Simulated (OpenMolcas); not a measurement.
# Nb³⁺ among point charges: CASSCF and CASPT2 levels and susceptibility, part 2 of 2

How does a field of 2 point charges split the states of Nb³⁺, and what χT follows?

OpenMolcas 26.06; ANO-RCC-VDZP, DKH2, active space 2 electrons in 5 orbitals (4d), orbitals: per spin and parity. Surroundings: 2 point charges of -1.5 e arranged as a linear pair (D∞h), 1.98 Å from the ion. Earlier steps stand in the parts before.

## 6. CASPT2: IPEA 0.25, imaginary shift 0.1 (closed shells correlated: 4s 4p)

The input, a.inp:

```
>>> COPY JOB001 $Project.JobIph
&CASPT2
Multistate=10 1 2 3 4 5 6 7 8 9 10
NoMult
Frozen=8 6
IPEA=0.25
Imaginary=0.1
MaxIter=60
WThr=0.0 0.3 0.05
PrWF=0.5
NoMix
>>> COPY JOB002 $Project.JobIph
&CASPT2
Multistate=15 1 2 3 4 5 6 7 8 9 10 11 12 13 14 15
NoMult
Frozen=8 6
IPEA=0.25
Imaginary=0.1
MaxIter=60
WThr=0.0 0.3 0.05
PrWF=0.5
NoMix
```

The log of the run:

```text
Orbital specifications:
      -----------------------

      Symmetry species                           1   2
                                                ag  au
      Frozen orbitals                            8   6
      Inactive orbitals                          1   3
      Active orbitals                            5   0
      Secondary orbitals                         7  13
      Deleted orbitals                           0   0
      Number of basis functions                 21  22
Type of calculation                        SS-CASPT2
      Fock operator                              state-specific
      IPEA shift                                 0.25
      Real shift                                 0.00
      Imaginary shift                            0.10
      The input orbitals will be transformed to quasi-canonical
Reference energy:       -3817.6826620583
      E2 (Non-variational):      -0.1730130069
      Shift correction:          -0.0001188070
      E2 (Variational):          -0.1731318139
      Total energy:           -3817.8557938722
      Residual norm:              0.0000000744
      Reference weight:           0.95837
      Contributions to the CASPT2 correlation energy
      Active & Virtual Only:         -0.0070408393
      One Inactive Excited:          -0.0592539265
      Two Inactive Excited:          -0.1067182410
Reference energy:       -3817.6574110726
      E2 (Non-variational):      -0.1700268208
      Shift correction:          -0.0001187852
      E2 (Variational):          -0.1701456061
      Total energy:           -3817.8275566787
      Residual norm:              0.0000001696
      Reference weight:           0.95881
      Contributions to the CASPT2 correlation energy
      Active & Virtual Only:         -0.0037842810
      One Inactive Excited:          -0.0614999745
      Two Inactive Excited:          -0.1047425653
::    CASPT2 Root  1     Total energy:  -3817.85579387
::    CASPT2 Root  2     Total energy:  -3817.82755668
::    CASPT2 Root  3     Total energy:  -3817.82755668
::    CASPT2 Root  4     Total energy:  -3817.81542434
::    CASPT2 Root  5     Total energy:  -3817.81542434
::    CASPT2 Root  6     Total energy:  -3817.80820604
::    CASPT2 Root  7     Total energy:  -3817.80820605
::    CASPT2 Root  8     Total energy:  -3817.75337174
::    CASPT2 Root  9     Total energy:  -3817.72490703
::    CASPT2 Root 10     Total energy:  -3817.72490701
Orbital specifications:
      -----------------------

      Symmetry species                           1   2
                                                ag  au
      Frozen orbitals                            8   6
      Inactive orbitals                          1   3
      Active orbitals                            5   0
      Secondary orbitals                         7  13
      Deleted orbitals                           0   0
      Number of basis functions                 21  22
Type of calculation                        SS-CASPT2
      Fock operator                              state-specific
      IPEA shift                                 0.25
      Real shift                                 0.00
      Imaginary shift                            0.10
      The input orbitals will be transformed to quasi-canonical
Reference energy:       -3817.6524145433
      E2 (Non-variational):      -0.1748493793
      Shift correction:          -0.0001238671
      E2 (Variational):          -0.1749732465
      Total energy:           -3817.8273877898
      Residual norm:              0.0000000435
      Reference weight:           0.95741
      Contributions to the CASPT2 correlation energy
      Active & Virtual Only:         -0.0058049058
      One Inactive Excited:          -0.0644376028
      Two Inactive Excited:          -0.1046068707
Reference energy:       -3817.6524145433
      E2 (Non-variational):      -0.1748499455
      Shift correction:          -0.0001238688
      E2 (Variational):          -0.1749738143
      Total energy:           -3817.8273883576
      Residual norm:              0.0000000435
      Reference weight:           0.95741
      Contributions to the CASPT2 correlation energy
      Active & Virtual Only:         -0.0058049058
      One Inactive Excited:          -0.0644381687
      Two Inactive Excited:          -0.1046068710
::    CASPT2 Root  1     Total energy:  -3817.82738779
::    CASPT2 Root  2     Total energy:  -3817.82738836
::    CASPT2 Root  3     Total energy:  -3817.82800590
::    CASPT2 Root  4     Total energy:  -3817.79277997
::    CASPT2 Root  5     Total energy:  -3817.79277997
::    CASPT2 Root  6     Total energy:  -3817.76810865
::    CASPT2 Root  7     Total energy:  -3817.76810801
::    CASPT2 Root  8     Total energy:  -3817.75720130
::    CASPT2 Root  9     Total energy:  -3817.75720294
::    CASPT2 Root 10     Total energy:  -3817.71381458
::    CASPT2 Root 11     Total energy:  -3817.71377951
::    CASPT2 Root 12     Total energy:  -3817.70311670
::    CASPT2 Root 13     Total energy:  -3817.70311676
::    CASPT2 Root 14     Total energy:  -3817.69506575
::    CASPT2 Root 15     Total energy:  -3817.65457374
```

This run took 1.5 s in all on 1 thread, shared host.

SS-CASPT2: lowest energy less the reference's lowest, -0.1731 hartree; reference weights 0.936 to 0.959.

States without spin-orbit coupling:

```tsv
state	degeneracy	E (cm-1)	free-ion L (%)
3Sigma	1	0	P (56)
1Sigma	1	6099	D (84)
3Phi	2	6197	F (100)
1Gamma	2	6234	G (100)
3Pi	2	8860	F (83)
3Delta	2	10444	F (100)
1Pi	2	13830	D (94)
1Phi	2	19245	G (100)
1Delta	2	21638	D (68)
3Sigma	1	22479	F (56)
3Pi	2	28726	P (83)
1Delta	2	31165	G (68)
1Pi	2	33509	G (94)
1Sigma	1	35276	G (95)
1Sigma	1	44163	S (89)
```

With spin-orbit coupling:

```csv
E (cm-1),Degeneracy,2S+1,g
0,1,3,
260,2,3,0.00 0.00 4.00
5460,2,3,0.00 0.00 2.02
6210,2,1,0.00 0.00 8.42
6440,2,3,0.00 0.00 6.02
6540,1,1,
7760,2,3,0.00 0.00 9.59
8680,2,3,0.00 0.00 1.63
8870,1,3,
8970,1,3,
9220,2,3,0.00 0.00 5.75
10390,2,3,0.00 0.00 0.40
10960,2,3,0.00 0.00 4.23
11370,2,3,0.00 0.00 7.98
14300,2,1,0.00 0.00 1.99
19580,2,1,0.00 0.00 6.01
21940,2,1,0.00 0.00 4.01
22720,1,3,
22790,2,3,0.00 0.00 3.98
28660,1,3,
28690,1,3,
29040,2,3,0.00 0.00 2.01
29230,2,3,0.00 0.00 5.85
31640,2,1,0.00 0.00 4.14
```

Powder χT (cm³ K/mol): 0.01 at 2 K, 0.02 at 5 K, 0.04 at 10 K, 0.09 at 20 K, 0.22 at 50 K, 0.42 at 100 K, 0.58 at 150 K, 0.68 at 200 K, 0.74 at 250 K, 0.78 at 300 K.

## 7. The methods side by side

A. CASSCF
B. SS-CASPT2, IPEA 0.25, imaginary shift 0.1 (closed shells correlated: 4s 4p)

```tsv
method	ground state	first state of that spin (cm-1)	first gap with spin-orbit (cm-1)	χT at 300 K
A	3Sigma	3Phi 5542	223.5	0.80
B	3Sigma	3Phi 6197	255.2	0.78
```

## 8. Outcome

This closing draws on all 2 parts.

```
                                            quantity                                                                        value
                                              method  SS-CASPT2, IPEA 0.25, imaginary shift 0.1 (closed shells correlated: 4s 4p)
                              spin-free ground state                                           3Sigma, 1-fold in its orbital part
first state of the same spin within the active space                                                            3Phi at 6200 cm⁻¹
                                        lowest level                                                                       1-fold
                                          next level                                                                   255.2 cm⁻¹
                                         χT at 300 K                                                               0.78 cm³ K/mol
                           effective moment at 300 K                                                                      2.50 μB
```

Cost by method:

```tsv
method	time of its own steps	time with the reference
A. CASSCF	5.1 s	5.1 s
B. SS-CASPT2, IPEA 0.25, imaginary shift 0.1, +4s 4p	1.5 s	6.6 s
```

Times are of one thread on a shared host.

**Reading.** The spin-free ground state (3Sigma) comes to 56 % from free-ion P terms and keeps the highest spin of the shell. χT at 300 K is 0.78, against 1.00 cm³ K/mol for the spin alone, so spin-orbit coupling lowers it. The field of point charges can differ much from that of real complexes. Point charges carry no covalency, so the field is a model and not that of real ligands.
